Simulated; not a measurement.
# GeN₂H (quartet): PBE, r2SCAN, PBE0, B3LYP, wB97X-V over vertical spin and charge gaps and displaced geometries, cc-pVDZ, part 2 of 3

Gaussian basis; cc-pVDZ, all electrons in the functionals.

## (16) PBE0, charge 0, quartet

in.yaml reads:

```yaml
crystal:
  periodic: [false, false, false]
  atoms:
    - {symbol: Ge, position_ang: [0.000000, -0.021938, 0.687166]}
    - {symbol: N, position_ang: [0.000000, 0.374628, -1.228580]}
    - {symbol: N, position_ang: [0.000000, -0.360400, -2.231759]}
    - {symbol: H, position_ang: [0.000000, 1.383317, -1.436414]}
basis:
  gaussian: {orbitals: cc-pVDZ}
magnetization: {spin_polarized: true, initial_magnetization: 3}
hamiltonian: {xc: {name: PBE0}}
output: {orbitals: {seedname: orbitals}}
```

Started as:

```sh
> dft run in.yaml --threads 1 --pin off --events-out ev --progress --plain --max-ram 2393MiB
```

Log, cut to the lines that bear on the results:

```text
Functional definition: PBE0
  name "PBE0"
  cite "Adamo & Barone, J. Chem. Phys. 110, 6158 (1999) doi:10.1063/1.478522"
  cite "Perdew, Burke & Ernzerhof, Phys. Rev. Lett. 77, 3865 (1996) doi:10.1103/PhysRevLett.77.3865"
  parent pbe
[...]
645 factors; integrals over basis functions are off by at most 1.4e-3 eV
[...]
mean field -59499.76868701 eV, -2186.5761688560 hartree, gradient 4.6e-5 eV, S^2 3.779018; 1 other end points of the search recorded, 0 dependent functions left out
reference -59499.76870671 eV, -2186.5761695800 hartree; 25, 22 occupied and 35, 38 virtual orbitals, 645 factors
Total energy: -59499.76870671 eV, -2186.5761695800 hartree
```

It took 4.8 s on 1 thread of Arm Neoverse N1, shared host.

From the report: ⟨S²⟩ of the determinant 3.779 (pure quartet: 3.75).

The fields below are evaluated on a grid from the run's orbitals.

Frontier orbitals at PBE0/cc-pVDZ (alpha spin), with the share of their density that lies nearest to each atom:

| orbital | energy (eV) | lies on |
| --- | --- | --- |
| HOMO-1 | -5.64 | Ge1 45 %; N3 32 %; N2 19 % |
| HOMO | -5.12 | Ge1 90 % |
| LUMO | -2.07 | Ge1 48 %; N2 27 %; N3 21 % |

ELF in a plane through or near 4 of the atoms.

Values, 10 rows by 14 columns:
```
0.00 0.00 0.00 0.00 0.00 0.00 0.00 0.00 0.00 0.00 0.00 0.00 0.00 0.00
0.00 0.00 0.00 0.00 0.01 0.02 0.00 0.00 0.14 0.33 0.32 0.11 0.01 0.00
0.00 0.00 0.00 0.07 0.47 0.67 0.29 0.01 0.39 0.84 0.87 0.66 0.25 0.01
0.00 0.00 0.03 0.45 0.90 0.92 0.62 0.05 0.37 0.69 0.78 0.87 0.53 0.03
0.00 0.00 0.07 0.62 0.90 0.35 0.77 0.75 0.22 0.59 0.63 0.50 0.62 0.06
0.00 0.00 0.00 0.21 0.35 0.33 0.42 0.56 0.31 0.38 0.41 0.60 0.68 0.09
0.00 0.00 0.00 0.00 0.02 0.68 0.99 0.75 0.14 0.60 0.78 0.90 0.66 0.08
0.00 0.00 0.00 0.00 0.04 0.77 0.92 0.39 0.04 0.63 0.86 0.74 0.37 0.01
0.00 0.00 0.00 0.00 0.00 0.02 0.04 0.00 0.02 0.21 0.33 0.13 0.02 0.00
0.00 0.00 0.00 0.00 0.00 0.00 0.00 0.00 0.00 0.00 0.00 0.00 0.00 0.00
```
The map spans 8.7 Å across and 7.2 Å up, centred on the molecule. Atoms in the plane (x, y in Å): Ge1 (1.8, 0.2), N2 (-0.2, 0.0), N3 (-1.1, 0.8), H4 (-0.5, -1.0).

log10 of the density (e/Å³) in the same plane.

Ten even steps from '0' (-4.0) to '9' (2.4):
```
0000000000000000001110000000
0000000000000011112221111000
0000000111111111222222211000
0000001233333222333333222110
0000012334443333333333332210
0000123455554433444444433211
0001233556665444455554443221
0001234567876555556665543321
0001234566776666568886544321
0001233556667776678986544322
0000123445567776567875544322
0000012344566666556665544321
0000001234556655445554443221
0000000123455544444444333211
0000000123344443333333332211
0000000012233322223332222110
0000000001122221222222211100
0000000000000000111111110000
0000000000000000000100000000
0000000000000000000000000000
```
The map spans 8.7 Å across and 7.2 Å up, centred on the molecule. Atoms in the plane (x, y in Å): Ge1 (1.8, 0.2), N2 (-0.2, 0.0), N3 (-1.1, 0.8), H4 (-0.5, -1.0).

On the surface of density 0.002 e/bohr³ the electrostatic potential runs from -0.92 V near N3 to 2.29 V near H4.

The spin density lies nearest to Ge1 45 %; N3 43 %; N2 7 %.

## (17) PBE0, charge 0, doublet

in.yaml, as its differences from that of step 16:

```diff
@@ -9,3 +9,3 @@
   gaussian: {orbitals: cc-pVDZ}
-magnetization: {spin_polarized: true, initial_magnetization: 3}
+magnetization: {spin_polarized: true, initial_magnetization: 1}
 hamiltonian: {xc: {name: PBE0}}
```

The command is unchanged.

Log, cut to the lines that bear on the results:

```text
Functional definition: PBE0
  name "PBE0"
  cite "Adamo & Barone, J. Chem. Phys. 110, 6158 (1999) doi:10.1063/1.478522"
  cite "Perdew, Burke & Ernzerhof, Phys. Rev. Lett. 77, 3865 (1996) doi:10.1103/PhysRevLett.77.3865"
  parent pbe
[...]
645 factors; integrals over basis functions are off by at most 1.4e-3 eV
[...]
mean field -59499.57480016 eV, -2186.5690436457 hartree, gradient 1.0e-5 eV, S^2 1.764077; 7 other end points of the search recorded, 0 dependent functions left out
reference -59499.57481856 eV, -2186.5690443219 hartree; 24, 23 occupied and 36, 37 virtual orbitals, 645 factors
Total energy: -59499.57481856 eV, -2186.5690443219 hartree
```

It took 28 s on 1 thread of Arm Neoverse N1, shared host.

From the report: ⟨S²⟩ of the determinant 1.764 (pure doublet: 0.75). The determinant is far from a pure spin state, so its energy mixes those of several spin states (harmless only where they are near-degenerate, as at dissociation).

From charge 0, quartet: +0.194 eV.

## (18) PBE0, charge 0, sextet

in.yaml, as its differences from that of step 17:

```diff
@@ -9,4 +9,4 @@
   gaussian: {orbitals: cc-pVDZ}
-magnetization: {spin_polarized: true, initial_magnetization: 1}
+magnetization: {spin_polarized: true, initial_magnetization: 5}
 hamiltonian: {xc: {name: PBE0}}
-output: {orbitals: {seedname: orbitals}}
+output: {forces: true, orbitals: {seedname: orbitals}}
```

The command is unchanged.

Log:

```text
Functional definition: PBE0
  name "PBE0"
  cite "Adamo & Barone, J. Chem. Phys. 110, 6158 (1999) doi:10.1063/1.478522"
  cite "Perdew, Burke & Ernzerhof, Phys. Rev. Lett. 77, 3865 (1996) doi:10.1103/PhysRevLett.77.3865"
  parent pbe
  parameter a = 0.25
  parameter kappa = 0.804
  parameter beta = 0.06672455060314922
  exchange = (1 - a)*pbe_x(kappa = kappa, mu = beta*pi^2/3) + a*exact_x
  correlation = pbe_c(beta = beta)
645 factors; integrals over basis functions are off by at most 1.4e-3 eV
mean field evaluation 1: about -59492.4195 eV, gradient 2.2e1 eV
mean field evaluation 2: about -59484.7409 eV, gradient 4.1e1 eV
mean field evaluation 4: about -59494.8765 eV, gradient 3.6e0 eV
mean field evaluation 8: about -59495.0440 eV, gradient 3.0e-1 eV
mean field evaluation 16: about -59495.0456 eV, gradient 3.1e-4 eV
mean field -59495.04555954 eV, -2186.4025971229 hartree, gradient 2.3e-5 eV, S^2 8.757132; 1 other end points of the search recorded, 0 dependent functions left out
the calculation of the forces begins
reference -59495.04558057 eV, -2186.4025978956 hartree; 26, 21 occupied and 34, 39 virtual orbitals, 645 factors
Total energy: -59495.04558057 eV, -2186.4025978956 hartree
Atom 0 at     0.000000    -0.021938     0.687166 Å, force    -0.000000    -0.123276    -0.720902 eV/Å
Atom 1 at     0.000000     0.374628    -1.228580 Å, force     0.000000     4.091297     5.056020 eV/Å
Atom 2 at     0.000000    -0.360400    -2.231759 Å, force    -0.000000    -3.959172    -4.487156 eV/Å
Atom 3 at     0.000000     1.383317    -1.436414 Å, force     0.000000    -0.008849     0.152039 eV/Å
Dipole moment:    -0.000000     0.338046     0.358663 e Å
```

It took 6.5 s on 1 thread of Arm Neoverse N1, shared host.

From the report: ⟨S²⟩ of the determinant 8.757 (pure sextet: 8.75).

From charge 0, quartet: +4.723 eV.

The fields below are evaluated on a grid from the run's orbitals.

Frontier orbitals at PBE0/cc-pVDZ (alpha spin), with the share of their density that lies nearest to each atom:

| orbital | energy (eV) | lies on |
| --- | --- | --- |
| HOMO-1 | -6.08 | Ge1 91 % |
| HOMO | -4.35 | N2, N3 about 32 % each; Ge1 32 % |
| LUMO | -0.40 | Ge1 64 %; N2 18 %; H4 13 % |

ELF in a plane through or near 4 of the atoms.

Values, 10 rows by 14 columns:
```
0.00 0.00 0.00 0.00 0.00 0.00 0.00 0.00 0.00 0.00 0.00 0.00 0.00 0.00
0.00 0.00 0.00 0.00 0.00 0.01 0.00 0.00 0.07 0.16 0.16 0.05 0.01 0.00
0.00 0.00 0.00 0.04 0.32 0.50 0.21 0.01 0.24 0.63 0.67 0.37 0.09 0.00
0.00 0.00 0.03 0.37 0.84 0.87 0.55 0.05 0.35 0.57 0.62 0.56 0.15 0.01
0.00 0.00 0.07 0.58 0.89 0.33 0.79 0.68 0.28 0.59 0.63 0.21 0.11 0.01
0.00 0.00 0.00 0.21 0.35 0.27 0.38 0.45 0.36 0.37 0.41 0.31 0.20 0.01
0.00 0.00 0.00 0.00 0.02 0.66 0.99 0.75 0.17 0.52 0.65 0.70 0.31 0.02
0.00 0.00 0.00 0.00 0.04 0.76 0.92 0.44 0.03 0.44 0.67 0.48 0.15 0.00
0.00 0.00 0.00 0.00 0.00 0.02 0.04 0.00 0.01 0.10 0.16 0.06 0.01 0.00
0.00 0.00 0.00 0.00 0.00 0.00 0.00 0.00 0.00 0.00 0.00 0.00 0.00 0.00
```
The map spans 8.7 Å across and 7.2 Å up, centred on the molecule. Atoms in the plane (x, y in Å): Ge1 (1.8, 0.2), N2 (-0.2, 0.0), N3 (-1.1, 0.8), H4 (-0.5, -1.0).

log10 of the density (e/Å³) in the same plane.

Values, 10 rows by 14 columns:
```
-4.0 -4.0 -4.0 -4.0 -4.0 -4.0 -4.0 -4.0 -3.6 -3.4 -3.4 -3.7 -4.0 -4.0
-4.0 -4.0 -4.0 -3.9 -3.0 -2.8 -3.0 -3.0 -2.6 -2.4 -2.4 -2.7 -3.1 -3.8
-4.0 -4.0 -3.5 -2.4 -1.5 -1.3 -1.6 -2.1 -1.8 -1.6 -1.6 -1.9 -2.4 -3.2
-4.0 -4.0 -2.6 -1.5 -0.3  0.1 -0.5 -1.2 -1.0 -0.7 -0.7 -1.2 -1.9 -2.8
-4.0 -4.0 -2.4 -1.3  0.0  0.7  0.4  0.1 -0.2  1.3  1.4 -0.6 -1.5 -2.6
-4.0 -4.0 -3.0 -1.9 -0.9 -0.4  0.6  0.5 -0.3  0.8  0.9 -0.7 -1.4 -2.5
-4.0 -4.0 -4.0 -3.0 -1.9 -0.8  0.2 -0.3 -0.9 -0.7 -0.7 -1.1 -1.8 -2.7
-4.0 -4.0 -4.0 -3.8 -2.5 -1.6 -1.0 -1.3 -1.8 -1.6 -1.6 -1.9 -2.3 -3.1
-4.0 -4.0 -4.0 -4.0 -3.5 -2.9 -2.6 -2.7 -2.7 -2.5 -2.5 -2.7 -3.1 -3.8
-4.0 -4.0 -4.0 -4.0 -4.0 -4.0 -4.0 -4.0 -3.7 -3.5 -3.4 -3.7 -4.0 -4.0
```
The map spans 8.7 Å across and 7.2 Å up, centred on the molecule. Atoms in the plane (x, y in Å): Ge1 (1.8, 0.2), N2 (-0.2, 0.0), N3 (-1.1, 0.8), H4 (-0.5, -1.0).

On the surface of density 0.002 e/bohr³ the electrostatic potential runs from -1.25 V near N3 to 2.11 V near Ge1.

The spin density lies nearest to Ge1 52 %; N3 33 %; N2 11 %.

## (19) PBE0, charge 1, triplet

in.yaml, as its differences from that of step 18:

```diff
@@ -9,4 +9,5 @@
   gaussian: {orbitals: cc-pVDZ}
-magnetization: {spin_polarized: true, initial_magnetization: 5}
+total_charge: 1
+magnetization: {spin_polarized: true, initial_magnetization: 2}
 hamiltonian: {xc: {name: PBE0}}
-output: {forces: true, orbitals: {seedname: orbitals}}
+output: {orbitals: {seedname: orbitals}}
```

Launched as before.

Log, cut to the lines that bear on the results:

```text
Functional definition: PBE0
  name "PBE0"
  cite "Adamo & Barone, J. Chem. Phys. 110, 6158 (1999) doi:10.1063/1.478522"
  cite "Perdew, Burke & Ernzerhof, Phys. Rev. Lett. 77, 3865 (1996) doi:10.1103/PhysRevLett.77.3865"
  parent pbe
[...]
645 factors; integrals over basis functions are off by at most 1.4e-3 eV
[...]
mean field -59492.36428274 eV, -2186.3040620179 hartree, gradient 2.5e-5 eV, S^2 2.036764; 1 other end points of the search recorded, 0 dependent functions left out
reference -59492.36430189 eV, -2186.3040627217 hartree; 24, 22 occupied and 36, 38 virtual orbitals, 645 factors
Total energy: -59492.36430189 eV, -2186.3040627217 hartree
```

It took 6.5 s on 1 thread of Arm Neoverse N1, shared host.

From the report: ⟨S²⟩ of the determinant 2.037 (pure triplet: 2.00).

From charge 0, quartet: +7.404 eV.

## (20) PBE0, charge 1, quintet

in.yaml, as its differences from that of step 19:

```diff
@@ -10,3 +10,3 @@
 total_charge: 1
-magnetization: {spin_polarized: true, initial_magnetization: 2}
+magnetization: {spin_polarized: true, initial_magnetization: 4}
 hamiltonian: {xc: {name: PBE0}}
```

Same command.

Log, cut to the lines that bear on the results:

```text
Functional definition: PBE0
  name "PBE0"
  cite "Adamo & Barone, J. Chem. Phys. 110, 6158 (1999) doi:10.1063/1.478522"
  cite "Perdew, Burke & Ernzerhof, Phys. Rev. Lett. 77, 3865 (1996) doi:10.1103/PhysRevLett.77.3865"
  parent pbe
[...]
645 factors; integrals over basis functions are off by at most 1.4e-3 eV
[...]
mean field -59488.35319711 eV, -2186.1566573396 hartree, gradient 7.0e-5 eV, S^2 6.033555; 0 other end points of the search recorded, 0 dependent functions left out
reference -59488.35321743 eV, -2186.1566580864 hartree; 25, 21 occupied and 35, 39 virtual orbitals, 645 factors
Total energy: -59488.35321743 eV, -2186.1566580864 hartree
```

Wall time 5.5 s (1 thread of Arm Neoverse N1, shared host).

From the report: ⟨S²⟩ of the determinant 6.034 (pure quintet: 6.00).

From charge 0, quartet: +11.415 eV.

## (21) PBE0, displaced geometry v1

in.yaml reads:

```yaml
crystal:
  periodic: [false, false, false]
  atoms:
    - {symbol: Ge, position_ang: [-0.005827, -0.025467, 0.696348]}
    - {symbol: N, position_ang: [-0.006660, 0.354957, -1.230551]}
    - {symbol: N, position_ang: [0.041304, -0.320761, -2.276343]}
    - {symbol: H, position_ang: [-0.061473, 1.360141, -1.451196]}
basis:
  gaussian: {orbitals: cc-pVDZ}
magnetization: {spin_polarized: true, initial_magnetization: 3}
hamiltonian: {xc: {name: PBE0}}
output: {orbitals: {seedname: orbitals}}
```

Launched as before.

Log, cut to the lines that bear on the results:

```text
Functional definition: PBE0
  name "PBE0"
  cite "Adamo & Barone, J. Chem. Phys. 110, 6158 (1999) doi:10.1063/1.478522"
  cite "Perdew, Burke & Ernzerhof, Phys. Rev. Lett. 77, 3865 (1996) doi:10.1103/PhysRevLett.77.3865"
  parent pbe
[...]
645 factors; integrals over basis functions are off by at most 1.4e-3 eV
[...]
mean field -59499.75842991 eV, -2186.5757919143 hartree, gradient 4.2e-5 eV, S^2 3.779391; 2 other end points of the search recorded, 0 dependent functions left out
reference -59499.75844961 eV, -2186.5757926382 hartree; 25, 22 occupied and 35, 38 virtual orbitals, 645 factors
Total energy: -59499.75844961 eV, -2186.5757926382 hartree
```

Wall time 5.5 s (1 thread of Arm Neoverse N1, shared host).

From the report: ⟨S²⟩ of the determinant 3.779 (pure quartet: 3.75).

From charge 0, quartet: +0.010 eV.

## (22) PBE0, displaced geometry v2

in.yaml reads:

```yaml
crystal:
  periodic: [false, false, false]
  atoms:
    - {symbol: Ge, position_ang: [0.034926, -0.018992, 0.684884]}
    - {symbol: N, position_ang: [-0.129948, 0.385948, -1.219268]}
    - {symbol: N, position_ang: [-0.053327, -0.381504, -2.230627]}
    - {symbol: H, position_ang: [0.029781, 1.306944, -1.417068]}
basis:
  gaussian: {orbitals: cc-pVDZ}
magnetization: {spin_polarized: true, initial_magnetization: 3}
hamiltonian: {xc: {name: PBE0}}
output: {orbitals: {seedname: orbitals}}
```

Launched as before.

Log, cut to the lines that bear on the results:

```text
Functional definition: PBE0
  name "PBE0"
  cite "Adamo & Barone, J. Chem. Phys. 110, 6158 (1999) doi:10.1063/1.478522"
  cite "Perdew, Burke & Ernzerhof, Phys. Rev. Lett. 77, 3865 (1996) doi:10.1103/PhysRevLett.77.3865"
  parent pbe
[...]
645 factors; integrals over basis functions are off by at most 1.2e-3 eV
[...]
mean field -59499.56767419 eV, -2186.5687817708 hartree, gradient 4.8e-5 eV, S^2 3.779768; 2 other end points of the search recorded, 0 dependent functions left out
reference -59499.56769330 eV, -2186.5687824732 hartree; 25, 22 occupied and 35, 38 virtual orbitals, 645 factors
Total energy: -59499.56769330 eV, -2186.5687824732 hartree
```

It took 5.5 s on 1 thread of Arm Neoverse N1, shared host.

From the report: ⟨S²⟩ of the determinant 3.780 (pure quartet: 3.75).

From charge 0, quartet: +0.201 eV.

Orbitals, density, ELF and potential are computed afterwards from the orbital file.

Frontier orbitals at PBE0/cc-pVDZ (alpha spin), with the share of their density that lies nearest to each atom:

| orbital | energy (eV) | lies on |
| --- | --- | --- |
| HOMO | -5.18 | Ge1 90 % |
| LUMO | -2.25 | Ge1 54 %; N2 25 %; N3 17 % |

ELF in a plane through or near 4 of the atoms.

Ten even steps from ' ' (0.00) to '@' (0.99):
```
                                                        
                                                        
                                                        
                                    ::----::..          
                    ::====::      ..==******==--..      
                  ::##%%@@%%--    ..++%%%%%%##**==..    
                  --##@@@@@@++..  ::**%%@@@@%%##++::    
                  ..**@@@@@@##::..--++**##%%@@%%##--..  
                    ==%%@@%%##==::::::--==**%%%%##--..  
          ..--==++--==**==..####--..==++--::++####--..  
          ::++##%%##**##**--##%%--::**++++::==****::    
          --**%%@@==..++##**##++::::++++==::++##**::    
          --**%%@@++--==**----::::::::::::==**##**::    
          ::++##%%@@@@%%**::  ..--++****##%%%%%%++..    
          ..--**##@@%%%%**::    --##%%%%@@@@%%##==..    
              ::==****++--      --##%%@@%%%%##++::      
                ..----::..      --**##%%##**++--..      
                                ..--====--::..          
                                    ......              
                                                        
```
The map spans 8.7 Å across and 7.1 Å up, centred on the molecule. Atoms in the plane (x, y in Å): Ge1 (1.7, -0.3), N2 (-0.2, 0.1), N3 (-1.2, -0.8), H4 (-0.4, 1.0).

log10 of the density (e/Å³) in the same plane.

Ten even steps from ' ' (-4.0) to '@' (3.0):
```
                                                        
                                                        
                                ................        
                  ......::::......::::::::::::......    
                  ..::::----::::::::::::::::::::::....  
                ..::--======------------------::::::....
              ..::--====++++====----======------::::....
          ....::::--==++****++================----::::..
          ..::----====++****++++==++++++++++====--::::..
        ..::----==++++++******++++++####**++++==----::..
      ..::----==++++**********++++**##@@##**++==----::..
      ..::--====++********++++++++**##%%##++++==--::::..
      ..::--==++++####**++++======++******++====--::::..
      ..::::--==++++++++++============++======----::::..
        ..::--====++++++====------==========------::....
          ..::------==------::----------------::::....  
          ....::::------::::::::::----------::::::....  
                ................::::::::::::::......    
                            ..........::..........      
                                  ........              
```
The map spans 8.7 Å across and 7.1 Å up, centred on the molecule. Atoms in the plane (x, y in Å): Ge1 (1.7, -0.3), N2 (-0.2, 0.1), N3 (-1.2, -0.8), H4 (-0.4, 1.0).

On the surface of density 0.002 e/bohr³ the electrostatic potential runs from -0.97 V near N3 to 2.14 V near H4.

The spin density lies nearest to N3 45 %; Ge1 44 %; N2 6 %.

## (23) B3LYP, charge 0, quartet

in.yaml reads:

```yaml
crystal:
  periodic: [false, false, false]
  atoms:
    - {symbol: Ge, position_ang: [0.000000, -0.021938, 0.687166]}
    - {symbol: N, position_ang: [0.000000, 0.374628, -1.228580]}
    - {symbol: N, position_ang: [0.000000, -0.360400, -2.231759]}
    - {symbol: H, position_ang: [0.000000, 1.383317, -1.436414]}
basis:
  gaussian: {orbitals: cc-pVDZ}
magnetization: {spin_polarized: true, initial_magnetization: 3}
hamiltonian: {xc: {name: B3LYP}}
```

Launched as before.

Log, cut to the lines that bear on the results:

```text
Functional definition: B3LYP
  name "B3LYP"
  cite "Stephens, Devlin, Chabalowski & Frisch, J. Phys. Chem. 98, 11623 (1994) doi:10.1021/j100096a001"
  cite "Becke, Phys. Rev. A 38, 3098 (1988) doi:10.1103/PhysRevA.38.3098"
  cite "Lee, Yang & Parr, Phys. Rev. B 37, 785 (1988) doi:10.1103/PhysRevB.37.785"
  cite "Vosko, Wilk & Nusair, Can. J. Phys. 58, 1200 (1980) doi:10.1139/p80-159"
[...]
645 factors; integrals over basis functions are off by at most 1.4e-3 eV
[...]
mean field -59511.47708815 eV, -2187.0064446616 hartree, gradient 3.6e-5 eV, S^2 3.771088; 1 other end points of the search recorded, 0 dependent functions left out
reference -59511.47726104 eV, -2187.0064510150 hartree; 25, 22 occupied and 35, 38 virtual orbitals, 645 factors
Total energy: -59511.47726104 eV, -2187.0064510150 hartree
```

Wall time 4.5 s (1 thread of Arm Neoverse N1, shared host).

From the report: ⟨S²⟩ of the determinant 3.771 (pure quartet: 3.75).

## (24) B3LYP, charge 0, doublet

in.yaml, as its differences from that of step 23:

```diff
@@ -9,3 +9,3 @@
   gaussian: {orbitals: cc-pVDZ}
-magnetization: {spin_polarized: true, initial_magnetization: 3}
+magnetization: {spin_polarized: true, initial_magnetization: 1}
 hamiltonian: {xc: {name: B3LYP}}
```

Launched as before.

Log, cut to the lines that bear on the results:

```text
Functional definition: B3LYP
  name "B3LYP"
  cite "Stephens, Devlin, Chabalowski & Frisch, J. Phys. Chem. 98, 11623 (1994) doi:10.1021/j100096a001"
  cite "Becke, Phys. Rev. A 38, 3098 (1988) doi:10.1103/PhysRevA.38.3098"
  cite "Lee, Yang & Parr, Phys. Rev. B 37, 785 (1988) doi:10.1103/PhysRevB.37.785"
  cite "Vosko, Wilk & Nusair, Can. J. Phys. 58, 1200 (1980) doi:10.1139/p80-159"
[...]
645 factors; integrals over basis functions are off by at most 1.4e-3 eV
[...]
mean field -59511.34070123 eV, -2187.0014325345 hartree, gradient 1.1e-5 eV, S^2 1.749231; 10 other end points of the search recorded, 0 dependent functions left out
reference -59511.34087330 eV, -2187.0014388582 hartree; 24, 23 occupied and 36, 37 virtual orbitals, 645 factors
Total energy: -59511.34087330 eV, -2187.0014388582 hartree
```

It took 32 s on 1 thread of Arm Neoverse N1, shared host.

From the report: ⟨S²⟩ of the determinant 1.749 (pure doublet: 0.75). The determinant is far from a pure spin state, so its energy mixes those of several spin states (harmless only where they are near-degenerate, as at dissociation).

From charge 0, quartet: +0.136 eV.

## (25) B3LYP, charge 0, sextet

in.yaml, as its differences from that of step 24:

```diff
@@ -9,3 +9,3 @@
   gaussian: {orbitals: cc-pVDZ}
-magnetization: {spin_polarized: true, initial_magnetization: 1}
+magnetization: {spin_polarized: true, initial_magnetization: 5}
 hamiltonian: {xc: {name: B3LYP}}
```

Launched as before.

Log, cut to the lines that bear on the results:

```text
Functional definition: B3LYP
  name "B3LYP"
  cite "Stephens, Devlin, Chabalowski & Frisch, J. Phys. Chem. 98, 11623 (1994) doi:10.1021/j100096a001"
  cite "Becke, Phys. Rev. A 38, 3098 (1988) doi:10.1103/PhysRevA.38.3098"
  cite "Lee, Yang & Parr, Phys. Rev. B 37, 785 (1988) doi:10.1103/PhysRevB.37.785"
  cite "Vosko, Wilk & Nusair, Can. J. Phys. 58, 1200 (1980) doi:10.1139/p80-159"
[...]
645 factors; integrals over basis functions are off by at most 1.4e-3 eV
[...]
mean field -59506.44388071 eV, -2186.8214776999 hartree, gradient 2.3e-5 eV, S^2 8.756703; 1 other end points of the search recorded, 0 dependent functions left out
reference -59506.44405873 eV, -2186.8214842419 hartree; 26, 21 occupied and 34, 39 virtual orbitals, 645 factors
Total energy: -59506.44405873 eV, -2186.8214842419 hartree
```

It took 5.5 s on 1 thread of Arm Neoverse N1, shared host.

From the report: ⟨S²⟩ of the determinant 8.757 (pure sextet: 8.75).

From charge 0, quartet: +5.033 eV.

(Continued in part 3 of 3.)
